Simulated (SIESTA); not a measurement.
The system is Cu8O.

```
CELL_PARAMETERS angstrom
3.08778 -3.15959 0.00000
3.08778 3.15959 0.00000
0.00000 0.00000 5.43658
ATOMIC_POSITIONS crystal
Cu 0.72416 0.27584 0.27284
Cu 0.72416 0.27584 0.72716
Cu 0.27584 0.72416 0.72716
Cu 0.27584 0.72416 0.27284
Cu 0.18820 0.18820 0.00000
Cu 0.81180 0.81180 0.00000
Cu 0.21209 0.21209 0.50000
Cu 0.78791 0.78791 0.50000
O 0.50000 0.50000 0.00000
```

The cell comes from a database or a generator and needn't be the stable form of this composition.

```yaml
Program: SIESTA 5.4.2
Task: single point
Functional: PBEsol
Potentials_or_basis: PseudoDojo 0.4 standard (PBEsol files)
Basis: DZP (energy shift 0.003 Ry; two zetas on semicore shells)
Grid_cutoff: 800 Ry
Energy_shift: 0.003 Ry
k_mesh: 6 × 6 × 5
Occupations: fermi-dirac, width 0.05 eV
Spin: no spin polarisation
```

On this cell: pressure -6.3 GPa; largest force 0.125 eV/Å; band gap on the k mesh none (metal or under the smearing width).

The same run follows on a disturbed copy (atoms moved at random, drawn with an rms of 0.05 Å):

```xyz
9
Lattice="3.0878 -3.1596 0.0000 3.0878 3.1596 0.0000 0.0000 0.0000 5.4366" Properties=species:S:1:pos:R:3 pbc="T T T"
Cu    3.0800   -1.4016    1.4575
Cu    3.1272   -1.4075    4.0195
Cu    3.1361    1.3356    3.9337
Cu    3.0777    1.4155    1.4497
Cu    1.1990    0.0210    0.0103
Cu    5.0091   -0.0112   -0.0475
Cu    1.3421   -0.0408    2.7115
Cu    4.8634    0.0258    2.7146
O     3.0513   -0.0029   -0.0303
```

Problem. What changes?

Solution. The energy (extrapolated to zero smearing) moves by +13.4 meV/atom; pressure -5.6 GPa; largest force 1.140 eV/Å; band gap on the k mesh none (metal or under the smearing width).

Forces in eV/Å, atoms in the order of the input:
```
Cu   0.141 -0.255  0.295
Cu  -0.018 -0.433 -0.741
Cu  -0.169  0.632 -0.179
Cu   0.015  0.142  0.154
Cu  -1.134 -0.119  0.003
Cu   0.260 -0.051  0.142
Cu  -0.399  0.142  0.035
Cu   0.406 -0.172 -0.076
O    0.897  0.114  0.368
```

Stress tensor (GPa, compression positive):
```
-4.71 -0.07 -0.39
-0.07 -6.43 -0.04
-0.39 -0.04 -5.67
```

Caveats: short orbitals over semicore shells can move pressures by several GPa; the basis of atomic orbitals isn't converged, which shifts pressures, moduli and gaps; the run has no spin polarisation; semilocal functionals often make such compounds metallic where correlation or magnetic order opens a gap, which also shifts bond lengths.

Of two timed runs behind this (PBEsol single point; inputs of 9 atoms), the shorter needed 3.4 min of wall time and the longer 3.5 min, on one thread of Arm Neoverse V1. Launch command: `siesta Cu8O.fdf > Cu8O.out 2>&1`. The hosts were shared, so the times are rough.
